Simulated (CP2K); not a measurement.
**A workflow on C8H18 (SMILES CCC(C)C(C)CC)**

We compute a geometry optimisation (singlet C8H18, PM6), then energy and gradient (doublet [C8H18]−, PM6), then a structure relaxation (doublet [C8H18]−, PM6) of C8H18. 

The results are computed with CP2K 2026.2.

3 further runs of the same task are left out: 1 that didn't finish, 2 set aside as unsound or not needed.

**Experimental background.**

From CRC Handbook of Chemistry and Physics, for the gas at 298.15 K: heat of formation -50.9 kcal/mol.

How close the calculation comes is told below.

## 1. The system as given

C8H18: 26 atoms, total charge 0, spin state singlet. SMILES: `CCC(C)C(C)CC`. Geometry: relaxed at PBE0-D4/def2-TZVP. This is one conformer, not always the lowest. The run starts from this shape.

Some bond lengths: C1–C2 1.520 Å, C2–C3 1.529 Å, C3–C4 1.524 Å, C3–C5 1.539 Å, C5–C6 1.526 Å, C5–C7 1.534 Å, C7–C8 1.521 Å, C1–H9 1.094 Å, C1–H10 1.092 Å, C1–H11 1.093 Å, C2–H12 1.093 Å, C2–H13 1.098 Å, C3–H14 1.100 Å, C4–H15 1.091 Å, C4–H16 1.090 Å, C4–H17 1.095 Å. Some angles: C1–C2–C3 114.8°, C2–C3–C4 111.0°, C2–C3–C5 111.8°, C4–C3–C5 111.1°, C3–C5–C6 112.0°, C3–C5–C7 113.8°, C6–C5–C7 110.2°, C5–C7–C8 115.3°, C1–C2–H12 108.1°, C1–C2–H13 109.7°.

## 2. A structure relaxation at PM6 (run 1)

The input, gas.inp:

```
&FORCE_EVAL
    METHOD QUICKSTEP
    &DFT
        CHARGE 0
        MULTIPLICITY 1
        &QS
            METHOD PM6
            EPS_DEFAULT 1.0E-10
            &SE
                &COULOMB
                    CUTOFF [angstrom] 50
                    RC_RANGE [angstrom] 0
                &END COULOMB
                &EXCHANGE
                    CUTOFF [angstrom] 50
                    RC_RANGE [angstrom] 0
                &END EXCHANGE
            &END SE
        &END QS
        &POISSON
            PERIODIC NONE
            POISSON_SOLVER ANALYTIC
        &END POISSON
        &SCF
            SCF_GUESS ATOMIC
            EPS_SCF 1.0E-07
            MAX_SCF 100
            ADDED_MOS 2
            &DIAGONALIZATION
                ALGORITHM STANDARD
            &END DIAGONALIZATION
            &MIXING
                METHOD DIRECT_P_MIXING
                ALPHA 0.4
            &END MIXING
        &END SCF
        &PRINT
            &MOMENTS
                PERIODIC F
                REFERENCE COM
                MAX_MOMENT 1
            &END MOMENTS
            &MULLIKEN OFF
            &END MULLIKEN
            &HIRSHFELD OFF
            &END HIRSHFELD
        &END PRINT
    &END DFT
    &SUBSYS
        &CELL
            ABC [angstrom] 14.4 15.5 15.7
            PERIODIC NONE
        &END CELL
        &COORD
            C     -0.608400    -2.204000     1.768600
            C     -0.854600    -0.861000     1.099800
            C      0.385400    -0.217800     0.477700
            C      1.471000    -0.001800     1.525200
            C      0.044200     1.096200    -0.247500
            C      1.271300     1.718900    -0.907300
            C     -1.094400     0.963300    -1.266300
            C     -0.861700    -0.056900    -2.369900
            H     -0.118700    -2.900500     1.081100
            H      0.020900    -2.118400     2.656500
            H     -1.550500    -2.659600     2.082500
            H     -1.612900    -1.001800     0.325400
            H     -1.289700    -0.161400     1.825300
            H      0.781700    -0.918600    -0.271200
            H      1.720800    -0.930800     2.039900
            H      2.394300     0.375800     1.084700
            H      1.140400     0.719200     2.280800
            H     -0.307600     1.798600     0.522000
            H      2.006600     2.054300    -0.175100
            H      1.771100     1.009700    -1.573800
            H      0.986900     2.589600    -1.504100
            H     -1.250800     1.948800    -1.718600
            H     -2.028800     0.728700    -0.748900
            H     -0.776400    -1.071900    -1.973800
            H     -1.691000    -0.053500    -3.080900
            H      0.050800     0.154700    -2.932300
        &END COORD
        &TOPOLOGY
            &CENTER_COORDINATES
            &END CENTER_COORDINATES
        &END TOPOLOGY
    &END SUBSYS
&END FORCE_EVAL

&MOTION
    &GEO_OPT
        OPTIMIZER BFGS
        MAX_ITER 100
        MAX_FORCE 4.5E-04
        RMS_FORCE 3.0E-04
    &END GEO_OPT
    &PRINT
        &TRAJECTORY
            &EACH
                GEO_OPT 1
            &END EACH
        &END TRAJECTORY
        &FORCES ON
            &EACH
                GEO_OPT 1
            &END EACH
        &END FORCES
        &RESTART OFF
        &END RESTART
        &RESTART_HISTORY OFF
        &END RESTART_HISTORY
    &END PRINT
&END MOTION

&GLOBAL
    PROJECT gas
    RUN_TYPE GEO_OPT
    PRINT_LEVEL LOW
&END GLOBAL
```

On the command line:

```bash
OMP_NUM_THREADS=1 cp2k.psmp -i gas.inp > gas.out 2>&1
```

Standard output:

```text
CP2K| version string:                                       CP2K version 2026.2
[...]
 GLOBAL| Method name                                                        CP2K
[...]
 GLOBAL| Run type                                                        GEO_OPT
[...]
                             - Atoms:                                         26
[...]
                             - Spherical basis functions:                     50
[...]
 Number of electrons:                                                         50
[...]
     1 P_Mix/Diag. 0.40E+00    0.0     0.77004815       -29.3721752172 -2.94E+01
[...]
  *** SCF run converged in    18 steps ***
[...]
 ENERGY| Total FORCE_EVAL ( QS ) energy [hartree]            -45.048606458925121
[...]
 OPT| Step number                                                              0
[...]
 OPT| Total energy [hartree]                                      -45.0486064589
[...]
 OPT| Step number                                                             71
[...]
 OPT| Total energy [hartree]                                      -45.0512940901
[...]
 OPT| Step number                                                             72
[...]
 OPT| Total energy [hartree]                                      -45.0512943081
[...]
 ***                    GEOMETRY OPTIMIZATION COMPLETED                      ***
[...]
     9 DIIS/Diag.  0.54E-07    0.0     0.00000002       -45.0512943081 -2.84E-13
  *** SCF run converged in     9 steps ***
  Core-core repulsion energy [eV]:                           5885.97846105372446
  Core Hamiltonian energy [eV]:                             -1932.67000684801837
  Two-electron integral energy [eV]:                       -10358.43303371512957
  Electronic energy [eV]:                                   -7111.88652370558339
  Total energy [eV]:                                        -1225.90806265185779
  Atomic reference energy [eV]:                              1224.01022833201000
  Heat of formation [kcal/mol]:                               -43.76510257736980
[...]
 SE_DIPOLE| Moment [Debye]         -0.06237521       0.03808028       0.02978048
 SE_DIPOLE| Derivative [a.u.]       0.00000000       0.00000000       0.00000000
 ENERGY| Total FORCE_EVAL ( QS ) energy [hartree]            -45.051294308080116
[...]
```

Wall time 5.1 s (1 thread of Arm Neoverse N1, shared host); peak memory 0.14 GiB.

Steps, from the record of the run:

```tsv
step	energy from the first frame kept (eV)	largest force (eV/Å)
1	0.0000	0.6080
4	-0.0153	0.0457
7	-0.0167	0.0448
10	-0.0184	0.0295
13	-0.0198	0.0342
16	-0.0218	0.0324
19	-0.0232	0.0374
22	-0.0239	0.0198
25	-0.0246	0.0216
28	-0.0253	0.0318
31	-0.0264	0.0574
34	-0.0271	0.0208
37	-0.0278	0.0303
40	-0.0282	0.0148
43	-0.0284	0.0135
46	-0.0285	0.0183
49	-0.0288	0.0144
52	-0.0290	0.0150
55	-0.0291	0.0071
58	-0.0291	0.0067
61	-0.0292	0.0072
64	-0.0292	0.0071
67	-0.0292	0.0092
70	-0.0293	0.0118
73	-0.0293	0.0027
```

After the run. Some bond lengths: C1–C2 1.527 Å, C2–C3 1.546 Å, C3–C4 1.535 Å, C3–C5 1.555 Å, C5–C6 1.534 Å, C5–C7 1.547 Å, C7–C8 1.526 Å, C1–H9 1.096 Å, C1–H10 1.096 Å, C1–H11 1.095 Å, C2–H12 1.111 Å, C2–H13 1.106 Å, C3–H14 1.117 Å, C4–H15 1.096 Å, C4–H16 1.095 Å, C4–H17 1.095 Å. Some angles: C1–C2–C3 112.5°, C2–C3–C4 109.9°, C2–C3–C5 110.6°, C4–C3–C5 111.2°, C3–C5–C6 111.7°, C3–C5–C7 112.0°, C6–C5–C7 110.3°, C5–C7–C8 114.5°, C1–C2–H12 109.1°, C1–C2–H13 109.9°.

## 3. The doublet anion: energy and forces at PM6 (run 2)

The input, molecule.inp:

```
&GLOBAL
    PROJECT molecule
    RUN_TYPE ENERGY_FORCE
    PRINT_LEVEL MEDIUM
&END

&FORCE_EVAL
    METHOD QS
    &DFT
        CHARGE -1
        MULTIPLICITY 2
        UNRESTRICTED_KOHN_SHAM T
        &QS
            METHOD PM6
            EPS_DEFAULT 1.0E-10
            &SE
                &COULOMB
                    CUTOFF [angstrom] 50
                    RC_RANGE [angstrom] 0
                &END
                &EXCHANGE
                    CUTOFF [angstrom] 50
                    RC_RANGE [angstrom] 0
                &END
            &END
        &END
        &POISSON
            PERIODIC NONE
            POISSON_SOLVER ANALYTIC
        &END
        &SCF
            SCF_GUESS ATOMIC
            EPS_SCF 1.0E-07
            MAX_SCF 150
            ADDED_MOS 2
            &DIAGONALIZATION
                ALGORITHM STANDARD
            &END
            &MIXING
                METHOD DIRECT_P_MIXING
                ALPHA 0.4
            &END
        &END
        &PRINT
            &MOMENTS
                PERIODIC F
                REFERENCE COM
                MAX_MOMENT 1
            &END
            &MO ON
                ENERGIES T
                OCCUPATION_NUMBERS T
                NDIGITS 6
                &EACH
                    QS_SCF 0
                &END
                ADD_LAST NUMERIC
            &END
            &HIRSHFELD OFF
            &END
        &END
    &END
    &SUBSYS
        &CELL
            ABC 14.5 15.4 15.4
            PERIODIC NONE
        &END
        &COORD
            C      6.320106     5.679069     9.723627
            C      6.144453     7.140115     9.316683
            C      7.383996     7.703599     8.584139
            C      8.521013     7.940824     9.587760
            C      7.023201     9.010834     7.822780
            C      8.256876     9.641353     7.163585
            C      5.911513     8.781031     6.772247
            C      6.289195     7.815764     5.651939
            H      6.481424     5.035022     8.851889
            H      7.179547     5.546730    10.391255
            H      5.434643     5.306390    10.249831
            H      5.251285     7.230036     8.662917
            H      5.924879     7.755832    10.209249
            H      7.728008     6.949521     7.834968
            H      8.698172     7.048141    10.198418
            H      9.461960     8.178693     9.081640
            H      8.293290     8.764619    10.271794
            H      6.623725     9.741688     8.570515
            H      8.959326    10.025081     7.910551
            H      8.796305     8.918370     6.542439
            H      7.975662    10.480925     6.518933
            H      5.625050     9.757727     6.336043
            H      5.003078     8.402795     7.287824
            H      6.559542     6.829211     6.047095
            H      5.456701     7.675698     4.954097
            H      7.145497     8.182413     5.074800
        &END
        &TOPOLOGY
            &CENTER_COORDINATES
            &END
        &END
    &END
    &PRINT
        &FORCES ON
        &END
    &END
&END
```

On the command line:

```bash
OMP_NUM_THREADS=1 cp2k.psmp -i molecule.inp -o molecule.out
```

Standard output:

```text
CP2K| version string:                                       CP2K version 2026.2
 CP2K| Input file name                                              molecule.inp

[... 144 lines left out ...]
  Step     Update method      Time    Convergence         Total energy    Change
[... 30 lines left out ...]
  Total energy [eV]:                                        -1222.14465717864869
[... 2 lines left out ...]
  Heat of formation [kcal/mol]:                                43.02109622445454
[... 5 lines left out ...]
 *  \___/     SCF run NOT converged. To continue the calculation regardless,   *
 *    |             please set the keyword IGNORE_CONVERGENCE_FAILURE.         *
[... 5 lines left out ...]
 ===== Routine Calling Stack =====

            4 scf_env_do_scf
            3 qs_energies
            2 qs_forces
            1 CP2K

Program received signal SIGABRT: Process abort signal.

Backtrace for this error:
#0  0x450a91dbf957 in ???
#1  0x450ab2674cac in __pthread_kill_implementation
#2  0x450ab261bfb7 in raise
#3  0x450ab2605d37 in abort
#4  0x450a92492d83 in ???
#5  0x450a92494297 in ???
#6  0x450a933699ab in ???
#7  0x450a93373c7b in ???
#8  0x450a931e555b in ???
#9  0x450a92074d13 in ???
#10  0x450a91e6a0cf in ???
#11  0x450a9274745f in ???
#12  0x450a92749d0b in ???
#13  0x450a91e60db3 in ???
#14  0x450a91e5ef13 in ???
#15  0x450ab2606573 in __libc_start_call_main
#16  0x450ab2606657 in __libc_start_main_impl
#17  0x450a91e5f06f in ???
#18  0xffffffffffffffff in ???
```

Wall time 1.5 s (1 thread of Arm Neoverse N1, shared host); peak memory 0.14 GiB.

The iterations ended before the threshold was met.

## 4. The doublet anion: a geometry optimisation at PM6 (run 3)

The input, gas.inp:

```
&GLOBAL
 PROJECT_NAME gas
 RUN_TYPE GEO_OPT
 PRINT_LEVEL LOW
&END GLOBAL

&FORCE_EVAL
 METHOD QUICKSTEP
 &DFT
  CHARGE -1
  MULTIPLICITY 2
  SPIN_POLARIZED T
  # Quickstep
  &QS
   METHOD PM6
   EPS_DEFAULT 1.0E-10
   &SE
    &COULOMB
     CUTOFF [angstrom] 50
     RC_RANGE [angstrom] 0
    &END COULOMB
    &EXCHANGE
     CUTOFF [angstrom] 50
     RC_RANGE [angstrom] 0
    &END EXCHANGE
   &END SE
  &END QS
  # isolated system
  &POISSON
   PERIODIC NONE
   POISSON_SOLVER ANALYTIC
  &END POISSON
  &SCF
   SCF_GUESS ATOMIC
   EPS_SCF 1.0E-07
   MAX_SCF 150
   ADDED_MOS 2
   &DIAGONALIZATION
    ALGORITHM STANDARD
   &END DIAGONALIZATION
   &MIXING
    METHOD DIRECT_P_MIXING
    ALPHA 0.4
   &END MIXING
  &END SCF
  # extra output
  &PRINT
   &MOMENTS
    PERIODIC F
    REFERENCE COM
    MAX_MOMENT 1
   &END MOMENTS
   &MULLIKEN OFF
   &END MULLIKEN
   &HIRSHFELD OFF
   &END HIRSHFELD
  &END PRINT
 &END DFT
 &SUBSYS
  # vacuum box
  &CELL
   ABC 14.5 15.4 15.4
   PERIODIC NONE
  &END CELL
  &COORD
   C      6.320106     5.679069     9.723627
   C      6.144453     7.140115     9.316683
   C      7.383996     7.703599     8.584139
   C      8.521013     7.940824     9.587760
   C      7.023201     9.010834     7.822780
   C      8.256876     9.641353     7.163585
   C      5.911513     8.781031     6.772247
   C      6.289195     7.815764     5.651939
   H      6.481424     5.035022     8.851889
   H      7.179547     5.546730    10.391255
   H      5.434643     5.306390    10.249831
   H      5.251285     7.230036     8.662917
   H      5.924879     7.755832    10.209249
   H      7.728008     6.949521     7.834968
   H      8.698172     7.048141    10.198418
   H      9.461960     8.178693     9.081640
   H      8.293290     8.764619    10.271794
   H      6.623725     9.741688     8.570515
   H      8.959326    10.025081     7.910551
   H      8.796305     8.918370     6.542439
   H      7.975662    10.480925     6.518933
   H      5.625050     9.757727     6.336043
   H      5.003078     8.402795     7.287824
   H      6.559542     6.829211     6.047095
   H      5.456701     7.675698     4.954097
   H      7.145497     8.182413     5.074800
  &END COORD
  &TOPOLOGY
   &CENTER_COORDINATES
   &END CENTER_COORDINATES
  &END TOPOLOGY
 &END SUBSYS
&END FORCE_EVAL

&MOTION
 &GEO_OPT
  OPTIMIZER BFGS
  MAX_ITER 100
  MAX_FORCE 4.5E-04
  RMS_FORCE 3.0E-04
 &END GEO_OPT
 # extra output
 &PRINT
  &TRAJECTORY
   &EACH
    GEO_OPT 1
   &END EACH
  &END TRAJECTORY
  &FORCES ON
   &EACH
    GEO_OPT 1
   &END EACH
  &END FORCES
  &RESTART OFF
  &END RESTART
  &RESTART_HISTORY OFF
  &END RESTART_HISTORY
 &END PRINT
&END MOTION
```

On the command line:

```bash
OMP_NUM_THREADS=1 cp2k.psmp gas.inp > gas.out
```

Standard output:

```text
CP2K| version string:                                       CP2K version 2026.2
 CP2K| Input file name                                                   gas.inp

[... 87 lines left out ...]
  Step     Update method      Time    Convergence         Total energy    Change
[... 30 lines left out ...]
  Total energy [eV]:                                        -1222.14465717864869
[... 2 lines left out ...]
  Heat of formation [kcal/mol]:                                43.02109622445454
[... 5 lines left out ...]
 *  \___/     SCF run NOT converged. To continue the calculation regardless,   *
 *    |             please set the keyword IGNORE_CONVERGENCE_FAILURE.         *
[... 5 lines left out ...]
 ===== Routine Calling Stack =====

            7 scf_env_do_scf
            6 qs_energies
            5 qs_forces
            4 cp_eval_at
            3 geoopt_bfgs
            2 cp_geo_opt
            1 CP2K

Program received signal SIGABRT: Process abort signal.

Backtrace for this error:
#0  0x5f0cdc35f957 in ???
#1  0x5f0cfcc14cac in __pthread_kill_implementation
#2  0x5f0cfcbbbfb7 in raise
#3  0x5f0cfcba5d37 in abort
#4  0x5f0cdca32d83 in ???
#5  0x5f0cdca34297 in ???
#6  0x5f0cdd9099ab in ???
#7  0x5f0cdd913c7b in ???
#8  0x5f0cdd78555b in ???
#9  0x5f0cdc614d13 in ???
#10  0x5f0cdc40a0cf in ???
#11  0x5f0cddedf98b in ???
#12  0x5f0cdeba14c3 in ???
#13  0x5f0cddeded83 in ???
#14  0x5f0cdcce6f57 in ???
#15  0x5f0cdcce9d0b in ???
#16  0x5f0cdc400db3 in ???
#17  0x5f0cdc3fef13 in ???
#18  0x5f0cfcba6573 in __libc_start_call_main
#19  0x5f0cfcba6657 in __libc_start_main_impl
#20  0x5f0cdc3ff06f in ???
#21  0xffffffffffffffff in ???
```

It took 1.4 s on 1 thread of Arm Neoverse N1, shared host; peak memory 0.14 GiB.

No converged result was reached.

## 5. Results

| quantity | value |
| --- | --- |
| run 1, PM6: total energy at the end | -45.05129 Eh |
| run 1, PM6: dipole moment | 0.08 D |
| run 1, PM6: heat of formation | -43.8 kcal/mol |
| doublet anion, run 2 | no result (not converged) |
| doublet anion, run 3 | no result (not converged) |

The optimisation (run 1, PM6) took 72 steps. The measured heat of formation at 298 K is -50.9 kcal/mol (CRC Handbook of Chemistry and Physics); the method is off by +7.1 kcal/mol. 2 of the 3 runs did not end normally.
